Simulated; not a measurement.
# Sc⁸⁺ in [Ne] 3s2 3p1: an all-electron calculation

What are the levels of the scandium ion Sc8+, how large are its shells, and how does its energy divide?

Method: scalar-relativistic Kohn-Sham, SOGGA, spin-unpolarised, spherical densities, finite nucleus. Code: a radial shooting solver on a logarithmic mesh, Libxc functionals.

## 1. Starting point

| Quantity | Value |
| --- | --- |
| element | scandium (Z = 21) |
| charge | +8 |
| electrons | 13 |
| configuration | [Ne] 3s2 3p1 |
| nuclear rms radius | 3.5459 fm |

Outer shells as boxes (Hund's rule):

Sc⁸⁺
```
[Ne] core
3s [↑↓]
3p [↑ ][  ][  ]
```

## 2. The run

Input:

```text
Z 21
configuration [Ne] 3s2 3p1
relativity scalar-relativistic
functional sogga,pbe
spin unpolarised
nucleus finite rms 3.5459 fm
c 137.035999084
```

Started as:

```
$ python run_ks.py task.json out
```

The same process makes all the runs of this session.

**Question.** What will this run give?

**Answer**, as computed:

```
                        quantity                 value
                    total energy    -740.39061 hartree
exchange-correlation share of it                4.48 %
                            −T/E                1.0081
          highest occupied level        3p, -167.84 eV
    most extended occupied level  3p, <r> = 0.965 bohr
 radius at density 0.001 e/bohr³             2.10 bohr
    maxima of the radial density                     2
         ionisation energy, NIST       180.0 (exp.) eV
```

**Reading.** The radial density shows 2 maxima for 3 occupied principal shells; where shells overlap, one shows as a shoulder or not at all. −T/E is 1.008: with relativity the kinetic term as defined here no longer equals −E. The top level binds by 167.84 eV, 93 % of the NIST ionisation energy of 180.0 eV. Spin polarisation and multiplet splitting are left out.

**Sources of the measured values.**

From NIST: ionisation energy of Sc⁸⁺ 180.03 ± 0.12 eV.

Cost: the run behind this took 0.05 s of wall time on one thread of Arm Neoverse V2. The host was shared with other jobs.
